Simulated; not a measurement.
# Te₂Mo: a line through an energy map, part 2 of 2

How does the energy of Te2Mo (P6_3/mmc, No. 194; 6 atoms in the cell) vary with equal normal strain along x and y, at amplitude of mode 4 (31 cm⁻¹) = −0.402 Å?

DFT PBE+D3(BJ), scalar-relativistic, plane waves, PAW. Earlier steps stand in the parts before.

## (8) Point (−0.402 Å, 1.33 %)

The input, input.yaml:

```yaml
crystal:
  lattice:
    - [3.5429890043, 0.0, 0.0]
    - [-1.7714945021, 3.0683184831, 0.0]
    - [0.0, 0.0, 13.7031983276]
  atoms:
    - { symbol: Te, position: [0.2183607496, 0.6666666667, 0.6173688251] }
    - { symbol: Te, position: [0.7816392504, 0.3333333333, 0.1173688251] }
    - { symbol: Te, position: [0.2183607496, 0.6666666667, 0.8826311749] }
    - { symbol: Te, position: [0.7816392504, 0.3333333333, 0.3826311749] }
    - { symbol: Mo, position: [0.4470337545, 0.6666666667, 0.25] }
    - { symbol: Mo, position: [0.5529662455, 0.3333333333, 0.75] }
basis:
  ecutwfc: 420
kpoints:
  mp_grid: { grid: [9, 9, 2] }
hamiltonian:
  xc: pbe
  pseudopotentials: { kind: paw, paw: { folder: soft_1 } }
  dispersion: d3bj
scf:
  occupations: { method: gaussian, width: 0.05 }
output:
  forces: true
  stress: true
  eigenvalues: true
```

The run is started by

```bash
$ dft run input.yaml --threads 2 --pin off --max-ram 4096MiB --backend cpu --events-out ev --progress --plain --runs-dir out
```

Output (excerpt; [...] marks lines left out):

```text
[...]
SCF converged after 8 iterations
Free energy (F): -37836.889809 eV
[...]
E sigma→0 (E₀):  -37836.889809 eV
Fermi energy:    13.040153 eV
[...]
--- Forces (eV/Å), atoms counted from 1 ---
  atom   1  Te     0.13999770     0.09287863     0.40029677
  atom   2  Te    -0.13999770    -0.09287863     0.40029677
  atom   3  Te     0.13999770     0.09287863    -0.40029677
  atom   4  Te    -0.13999770    -0.09287863    -0.40029677
  atom   5  Mo    -0.07750124    -0.04743889    -0.00000000
  atom   6  Mo     0.07750124     0.04743889     0.00000000
[...]
--- Stress (GPa, compression-positive) ---
       -2.559320       0.317412      -0.000000
        0.317412      -2.089365       0.000000
       -0.000000       0.000000      -0.512789
  P = ⅓ Tr σ = -1.7205 GPa (-17.205 kbar)
--- Band table (eV; the first three rows and the last of 82) ---
[...]
```

Wall time 16 s (2 threads of Arm Neoverse V2, shared host); peak memory 0.72 GiB.

On the map this point reads 0.201 eV.

## (9) Grid point (−0.402 Å, 2.67 %)

Changes to input.yaml since step 8:

```diff
@@ -2,4 +2,4 @@
   lattice:
-    - [3.5429890043, 0.0, 0.0]
-    - [-1.7714945021, 3.0683184831, 0.0]
+    - [3.5898419133, 0.0, 0.0]
+    - [-1.7949209566, 3.1088942925, 0.0]
     - [0.0, 0.0, 13.7031983276]
```

The run is started by

```bash
$ dft run input.yaml --threads 2 --pin off --max-ram 4096MiB --backend cpu --events-out ev --progress --plain --runs-dir out
```

Output (excerpt; [...] marks lines left out):

```text
Warning: RAYON_NUM_THREADS=2 ignored (pool sized by the plan → 2); use --threads N
[...]
Pseudopotentials: kind: paw
Pseudopotential: Te, paw, valence charge 16, recommended cutoff 420 eV (normal), <dir>
Pseudopotential: Mo, paw, valence charge 14, recommended cutoff 420 eV (normal), <dir>
Functional definition: PBE
[...]
Crystal: 6 atoms, lattice volume = 152.934 Å³
Basis set: ecut = 420 eV, 2931 PW (Γ), exchange–correlation on 48×48×192 points (8 copies of the dense FFT grid, shifted against one another)
Bands: 56, of which v1, the nominal top of the filled ones, is band 46 counted from 1 (45 counted from 0)
Symmetry: 4 space group operations
Space group: P21/m (ITA 11), of the structure as read, at distance tolerance 5.3e-5 Å
k-points: 82 of 162
[...]
SCF iter   1: F=—  HF=-37838.386644 eV  |F-HF|=—  |Δ(HF+E_count)|=         —  Δρ=5.72e-2  dr2=7.81e0  ethr=3.10e-3  ⟨swp⟩=8.1  Hψ=18596  notcnv=0  defer=2
[...]
SCF iter   9: F=-37836.802846 eV  HF=-37836.802846 eV  |F-HF|=2.94e-9  |Δ(HF+E_count)|=   8.39e-8  Δρ=2.07e-6  dr2=6.02e-9  ethr=1.09e-10  ⟨swp⟩=4.0  Hψ=13891  notcnv=0
[...]
SCF converged after 9 iterations
Free energy (F): -37836.802846 eV
[...]
E sigma→0 (E₀):  -37836.802846 eV
Fermi energy:    12.619509 eV
[...]
--- Forces (eV/Å), atoms counted from 1 ---
  atom   1  Te     0.13256752     0.09236732     0.59865681
  atom   2  Te    -0.13256752    -0.09236732     0.59865681
  atom   3  Te     0.13256752     0.09236732    -0.59865681
  atom   4  Te    -0.13256752    -0.09236732    -0.59865681
  atom   5  Mo    -0.07189443    -0.04713260     0.00000000
  atom   6  Mo     0.07189443     0.04713260     0.00000000
[...]
--- Stress (GPa, compression-positive) ---
       -4.868340       0.307123       0.000000
        0.307123      -4.419089       0.000000
        0.000000       0.000000      -2.258666
  P = ⅓ Tr σ = -3.8487 GPa (-38.487 kbar)
--- Band table (eV; the first three rows and the last of 82) ---
[...]
```

Wall time 18 s (2 threads of Arm Neoverse V2, shared host); peak memory 0.72 GiB.

That is 0.288 eV from the zero.

## (10) A further run, with the input changed

Changes to input.yaml since step 9:

```diff
@@ -15,3 +15,3 @@
 kpoints:
-  mp_grid: { grid: [9, 9, 2] }
+  mp_grid: { grid: [1, 1, 1] }
 hamiltonian:
@@ -22,5 +22,6 @@
   occupations: { method: gaussian, width: 0.05 }
+  max_iter: 80
 output:
   forces: true
+  eigenvalues: true
   stress: true
-  eigenvalues: true
```

The run is started by

```bash
$ dft run input.yaml --threads 2 --pin off --max-ram 4096MiB --backend cpu --events-out ev --progress --plain --runs-dir out
```

Output (excerpt; [...] marks lines left out):

```text
Warning: RAYON_NUM_THREADS=2 ignored (pool sized by the plan → 2); use --threads N
[...]
Pseudopotentials: kind: paw
Pseudopotential: Te, paw, valence charge 16, recommended cutoff 420 eV (normal), <dir>
Pseudopotential: Mo, paw, valence charge 14, recommended cutoff 420 eV (normal), <dir>
Functional definition: PBE
[...]
Crystal: 6 atoms, lattice volume = 152.934 Å³
Basis set: ecut = 420 eV, 2931 PW (Γ), exchange–correlation on 48×48×192 points (8 copies of the dense FFT grid, shifted against one another)
Bands: 56, of which v1, the nominal top of the filled ones, is band 46 counted from 1 (45 counted from 0)
Symmetry: 4 space group operations
Space group: P21/m (ITA 11), of the structure as read, at distance tolerance 5.3e-5 Å
k-points: 1
[...]
SCF iter   1: F=—  HF=-37821.667378 eV  |F-HF|=—  |Δ(HF+E_count)|=         —  Δρ=7.13e-2  dr2=3.26e1  ethr=3.10e-3  ⟨swp⟩=12.0  Hψ=253  notcnv=0
[...]
SCF iter  10: F=-37817.519282 eV  HF=-37817.519282 eV  |F-HF|=2.36e-9  |Δ(HF+E_count)|=   4.87e-8  Δρ=1.55e-6  dr2=4.10e-9  ethr=1.09e-10  ⟨swp⟩=7.0  Hψ=204  notcnv=0
[...]
SCF converged after 10 iterations
Free energy (F): -37817.519282 eV
[...]
E sigma→0 (E₀):  -37817.519282 eV
Fermi energy:    14.379759 eV
[...]
--- Forces (eV/Å), atoms counted from 1 ---
  atom   1  Te     0.19165679     0.11711864     4.95285796
  atom   2  Te    -0.19165679    -0.11711864     4.95285796
  atom   3  Te     0.19165679     0.11711864    -4.95285796
  atom   4  Te    -0.19165679    -0.11711864    -4.95285796
  atom   5  Mo     0.08866237     0.00898256     0.00000000
  atom   6  Mo    -0.08866237    -0.00898256     0.00000000
[...]
--- Stress (GPa, compression-positive) ---
       18.603382       0.992661       0.000000
        0.992661      19.258485       0.000000
        0.000000       0.000000       3.667386
  P = ⅓ Tr σ = 13.8431 GPa (138.431 kbar)
--- Band table (eV) ---
[...]
```

It took 0.86 s on 2 threads of Arm Neoverse V2, shared host; peak memory 0.31 GiB.

## (11) Can this result be trusted?

This run ends as converged. It gives a pressure of 14 GPa and a largest force of 5.0 eV/Å, far from the sound run.

The suspect setting: kpoints.mp_grid.grid is [1, 1, 1]. Band dispersion is ignored when only one k-point is used.

The way back: set kpoints.mp_grid.grid to [9, 9, 2].

| run | ending | energy change | pressure (GPa) | gap (eV) | force (eV/Å) | cycles | time |
| --- | --- | --- | --- | --- | --- | --- | --- |
| step 9 | converged | 0 | -3.8 | 0.51 | 0.62 | 9 | 18 s |
| altered | converged | +3.21 eV/atom | 13.8 | 1.57 | 4.96 | 10 | 0.86 s |

Changing the k-point mesh moves the energy by +3.21 eV/atom, and the pressure goes from -3.8 to 13.8 GPa, the gap on the mesh goes from 0.51 to 1.57 eV and the largest force goes from 0.62 to 4.96 eV/Å. The energy is not variational in the mesh, so the sign tells nothing. A gap read on a mesh depends on which points the mesh holds, and a coarse mesh shifts the density too. Cost: 10 SCF cycles against 9, 0.86 s against 18 s.

## (12) Point (−0.402 Å, 4.00 %)

Changes to input.yaml since step 9:

```diff
@@ -2,4 +2,4 @@
   lattice:
-    - [3.5898419133, 0.0, 0.0]
-    - [-1.7949209566, 3.1088942925, 0.0]
+    - [3.6363451737, 0.0, 0.0]
+    - [-1.8181725868, 3.1491672973, 0.0]
     - [0.0, 0.0, 13.7031983276]
```

The run is started by

```bash
$ dft run input.yaml --threads 2 --pin off --max-ram 4096MiB --backend cpu --events-out ev --progress --plain --runs-dir out
```

Output (excerpt; [...] marks lines left out):

```text
[...]
SCF converged after 9 iterations
Free energy (F): -37836.661637 eV
[...]
E sigma→0 (E₀):  -37836.661637 eV
Fermi energy:    12.214920 eV
[...]
--- Forces (eV/Å), atoms counted from 1 ---
  atom   1  Te     0.12509231     0.09144248     0.77537432
  atom   2  Te    -0.12509231    -0.09144248     0.77537432
  atom   3  Te     0.12509231     0.09144248    -0.77537432
  atom   4  Te    -0.12509231    -0.09144248    -0.77537432
  atom   5  Mo    -0.06670069    -0.04670252     0.00000000
  atom   6  Mo     0.06670069     0.04670252    -0.00000000
[...]
--- Stress (GPa, compression-positive) ---
       -6.869220       0.294758      -0.000000
        0.294758      -6.442465       0.000000
       -0.000000       0.000000      -3.755641
  P = ⅓ Tr σ = -5.6891 GPa (-56.891 kbar)
--- Band table (eV; the first three rows and the last of 82) ---
[...]
```

Wall time 19 s (2 threads of Arm Neoverse V2, shared host); peak memory 0.74 GiB.

On the map this point reads 0.430 eV.

## (13) The line in numbers

What follows sums up all 2 parts.

| equal normal strain along x and y (%) | step | energy (eV) | slope (eV per %) | pressure (GPa) | band gap on the k-mesh (eV) | largest force on an atom (eV/Å) |
| --- | --- | --- | --- | --- | --- | --- |
| −4.00 | 3 | 0.539 | −0.19 | 10.2 | 0.553 | 0.64 |
| −2.67 | 4 | 0.337 | −0.12 | 6.6 | 0.571 | 0.38 |
| −1.33 | 5 | 0.218 | −0.06 | 3.5 | 0.562 | 0.19 |
| 0.00 | 7 | 0.176 | −0.01 | 0.7 | 0.548 | 0.25 |
| 1.33 | 8 | 0.201 | 0.04 | −1.7 | 0.531 | 0.43 |
| 2.67 | 9 | 0.288 | 0.09 | −3.8 | 0.511 | 0.62 |
| 4.00 | 12 | 0.430 | 0.13 | −5.7 | 0.485 | 0.79 |

Energies count from the relaxed high-symmetry cell. Slopes come from the forces (and the stress, where the cell changes), not from differences of energies.

| run | outcome |
| --- | --- |
| step 6, run with ecutwfc 250 eV (against step 5) | +611.0 meV/atom; the pressure goes from 3.5 to 3.8 GPa; the gap on the mesh goes from 0.56 to 0.54 eV |
| step 10, run with mp_grid.grid [1, 1, 1] (against step 9) | converged, 10 SCF cycles; not a sound result |

What this shows: The lowest point computed on the line is at 0.00 %, 0.176 eV from the zero. A fit to energies and slopes at the lowest point and its two neighbours puts the minimum at 0.146 %, with a curvature of about 0.038 eV per %². The well is lopsided: two grid steps out, the energy rises by 0.161 eV towards smaller values and 0.112 eV towards larger ones. The highest point computed, at −4.00 %, lies 0.363 eV above the lowest. This is one cut through a surface in two coordinates; the map's lowest point lies off it. These runs have no spin-orbit coupling; with Te it would split and shift bands.

The gaps are Kohn-Sham values of a semilocal functional, not quasiparticle or optical gaps. Such gaps usually fall short of the measured ones; spin-orbit coupling, left out here, narrows gaps with Te, so the two errors partly cancel.
